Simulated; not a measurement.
# SiO₂ with one O vacancy: a line through a two-coordinate scan, part 2 of 2

Aim: follow the energy of SiO₂ with one O vacancy (17 atoms in the cell, cell charge +2) along one coordinate, shift of O12 across the path, along a normal, with the other held at path of O12 from its site (0) to the vacancy (1), 2.596 Å = 0.000.

DFT LDA+D3(BJ), scalar-relativistic, plane waves, PAW. Earlier steps stand in the parts before.

## (8) Grid point (0.000, 0.375 Å)

input.yaml

```yaml
crystal:
  lattice:
    - [-2.3787273191, 4.120076574, 0.0]
    - [0.0, 0.0, 5.2863858066]
    - [7.1361819573, 4.120076574, 0.0]
  atoms:
    - { symbol: Si, position: [0.7721166576, 0.6666666667, 0.2278833424] }
    - { symbol: Si, position: [0.2721166576, 0.6666666667, 0.7278833424] }
    - { symbol: Si, position: [0.9557666849, 0.3333333333, 0.5] }
    - { symbol: Si, position: [0.4557666849, 0.3333333333, 0.0] }
    - { symbol: Si, position: [0.2721166576, 0.0, 0.2721166576] }
    - { symbol: Si, position: [0.7721166576, 0.0, 0.7721166576] }
    - { symbol: O, position: [0.2605084505, 0.2318883812, 0.1450650674] }
    - { symbol: O, position: [0.7605084505, 0.2318883812, 0.6450650674] }
    - { symbol: O, position: [0.0873433758, 0.8985550478, 0.797213241] }
    - { symbol: O, position: [0.6521481737, 0.5652217145, 0.0577216916] }
    - { symbol: O, position: [0.1521481737, 0.5652217145, 0.5577216916] }
    - { symbol: O, position: [0.10518872, 0.7486900256, 0.2453268551] }
    - { symbol: O, position: [0.5873433758, 0.7681116188, 0.702786759] }
    - { symbol: O, position: [0.1521481737, 0.1014449522, 0.4422783084] }
    - { symbol: O, position: [0.6521481737, 0.1014449522, 0.9422783084] }
    - { symbol: O, position: [0.7605084505, 0.4347782855, 0.3549349326] }
    - { symbol: O, position: [0.2605084505, 0.4347782855, 0.8549349326] }
total_charge: 2
basis:
  ecutwfc: 420
kpoints:
  mp_grid: { grid: [4, 4, 4] }
hamiltonian:
  xc: lda
  pseudopotentials: { kind: paw, paw: { folder: soft_1 } }
  dispersion: d3bj
scf:
  occupations: { method: gaussian, width: 0.05 }
output:
  forces: true
  stress: true
  eigenvalues: true
  write_density: true
  write_potential: true
  elf: true
  volumetric_format: npy
```

Started as:

```bash
$ dft run input.yaml --threads 4 --pin off --max-ram 8192MiB --backend cpu --events-out ev --progress --plain --runs-dir out
```

Log (excerpt; [...] marks lines left out):

```text
Warning: <dir> the record states the generating functional pbe (its physics header spells it `PBE`), which answers neither for hamiltonian.xc's functional nor for the lda family's — results may be inconsistent (PPs are generated against a specific XC)
[...]
Warning: the engine holds no damping parameters fitted to this dispersion correction and functional, so the run takes those fitted to pbe (hamiltonian.dispersion, under Limitations)
Warning: RAYON_NUM_THREADS=4 ignored (pool sized by the plan → 4); use --threads N
[...]
Pseudopotentials: kind: paw
Pseudopotential: Si, paw, valence charge 4, recommended cutoff 420 eV (normal), <dir>
Pseudopotential: O, paw, valence charge 6, recommended cutoff 420 eV (normal), <dir>
Functional definition: SPW92
[...]
Crystal: 17 atoms, lattice volume = 207.238 Å³
Basis set: ecut = 420 eV, 4009 PW (Γ)
Bands: 61, of which v1, the nominal top of the filled ones, is band 44 counted from 1 (43 counted from 0)
Symmetry: 1 space group operations
Space group: P1 (ITA 1), of the structure as read, at distance tolerance 5.9e-5 Å
k-points: 36 of 64 (time reversal used)
[...]
SCF iter   1: F=—  HF=-9805.939958 eV  |F-HF|=—  |Δ(HF+E_count)|=         —  Δρ=1.74e-1  dr2=6.30e1  ethr=3.10e-3  ⟨swp⟩=6.0  Hψ=9975  notcnv=0  defer=94
[...]
SCF iter  15: F=-9786.807453 eV  HF=-9786.807453 eV  |F-HF|=4.84e-8  |Δ(HF+E_count)|=   4.71e-8  Δρ=3.30e-6  dr2=6.73e-8  ethr=1.14e-10  ⟨swp⟩=21.1  Hψ=22551  notcnv=0
[...]
SCF converged after 15 iterations
Free energy (F): -9786.807453 eV
[...]
E sigma→0 (E₀):  -9786.799727 eV
Entropy (-TS):   -0.015451 eV (-0.909 meV/atom)
Fermi energy:    2.883756 eV
[...]
--- Forces (eV/Å), atoms counted from 1 ---
  atom   1  Si    -0.97762554     1.23678433    -2.45074780
  atom   2  Si    -0.05317153    -0.29145308    -0.22605305
  atom   3  Si     0.99295652     1.35163774     0.86303134
  atom   4  Si    -1.40240749    -1.07922469    -0.51287855
  atom   5  Si     1.30730786    -0.57751652     2.77107982
  atom   6  Si    -0.28158760     0.00611839     0.03798853
  atom   7  O      0.79355737     0.62451436    -1.25904818
  atom   8  O     -0.15451056    -0.21790920    -0.04134553
[...]
--- Stress (GPa, compression-positive) ---
        3.685658       0.865630      -0.760384
        0.865629       1.857828       2.450983
       -0.760386       2.450982       3.315698
  P = ⅓ Tr σ = 2.9531 GPa (29.531 kbar)
--- Band table (eV; the first three rows and the last of 36) ---
[...]
```

Run time: 7.8 s. Hardware: 4 threads of Intel Xeon 6975P-C (Granite Rapids), shared host; peak memory 0.8 GiB.

## (9) Point (0.000, 0.500 Å)

input.yaml: that of step 8 with these lines changed.

```diff
@@ -17,3 +17,3 @@
     - { symbol: O, position: [0.1521481737, 0.5652217145, 0.5577216916] }
-    - { symbol: O, position: [0.10518872, 0.7486900256, 0.2453268551] }
+    - { symbol: O, position: [0.1111371681, 0.7422161612, 0.2595068871] }
     - { symbol: O, position: [0.5873433758, 0.7681116188, 0.702786759] }
```

Started as:

```bash
$ dft run input.yaml --threads 4 --pin off --max-ram 8192MiB --backend cpu --events-out ev --progress --plain --runs-dir out
```

Log (excerpt; [...] marks lines left out):

```text
[...]
SCF converged after 15 iterations
Free energy (F): -9786.565846 eV
[...]
E sigma→0 (E₀):  -9786.557996 eV
Entropy (-TS):   -0.015699 eV (-0.923 meV/atom)
Fermi energy:    2.904229 eV
[...]
--- Forces (eV/Å), atoms counted from 1 ---
  atom   1  Si    -0.92260244     1.74654270    -2.39601154
  atom   2  Si    -0.07831900    -0.30066847    -0.22531416
  atom   3  Si     0.94321647     1.36485395     0.81830643
  atom   4  Si    -1.48177909    -1.11555669    -0.53350928
  atom   5  Si     1.40251994    -0.50640420     2.78375314
  atom   6  Si    -0.32351339    -0.00980382     0.03413891
  atom   7  O      0.83932516     0.56512665    -1.37248029
  atom   8  O     -0.13232716    -0.21870966    -0.03815459
[...]
--- Stress (GPa, compression-positive) ---
        3.927644       1.025713      -0.605451
        1.025712       1.057644       2.420053
       -0.605453       2.420052       3.625285
  P = ⅓ Tr σ = 2.8702 GPa (28.702 kbar)
--- Band table (eV; the first three rows and the last of 36) ---
[...]
```

Wall time 7.8 s (4 threads of Intel Xeon 6975P-C (Granite Rapids), shared host); peak memory 0.79 GiB.

## (10) Results

The summary covers parts 1 to 2.

| shift of O12 across the path, along a normal (Å) | step | energy (eV) | slope (eV per Å) | band gap on the k-mesh (eV) | largest force on an atom (eV/Å) |
| --- | --- | --- | --- | --- | --- |
| −0.500 | – | 0.9 | −3.8 | 0.018 | 4.36 |
| −0.375 | 3 | 0.5 | −2.8 | 0.013 | 3.42 |
| −0.250 | 4 | 0.24 | −1.8 | 0.009 | 2.85 |
| −0.125 | – | 0.07 | −0.9 | 0.000 | 2.74 |
| 0.000 | 5 | 0.0 | −0.2 | 0.000 | 2.74 |
| 0.125 | 6 | 0.019 | 0.5 | 0.000 | 2.75 |
| 0.250 | 7 | 0.12 | 1.1 | 0.000 | 2.90 |
| 0.375 | 8 | 0.28 | 1.6 | 0.000 | 3.12 |
| 0.500 | 9 | 0.5 | 2.2 | 0.000 | 3.16 |

Energies count from the lowest point of the line. Rows without a step come from runs not printed here or follow by symmetry. Slopes come from the forces (and the stress, where the cell changes), not from differences of energies.

What this shows: Along the line the energy is lowest at 0.000 Å. A fit to energies and slopes at the lowest point and its two neighbours puts the minimum at 0.0331 Å, with a curvature of about 5.4 eV per Å². The highest point computed, at −0.500 Å, lies 0.9 eV above the lowest. The gap on the mesh reads zero on part of the line; semilocal functionals close small gaps early. This is one cut through a surface in two coordinates; it holds the lowest point sampled, which need not be a minimum. The cell is charged and small, and no correction for images or background is made. The gap on the mesh closes on part of the grid. Spin polarisation is off in the runs that give these values; a magnetic solution could lie lower.
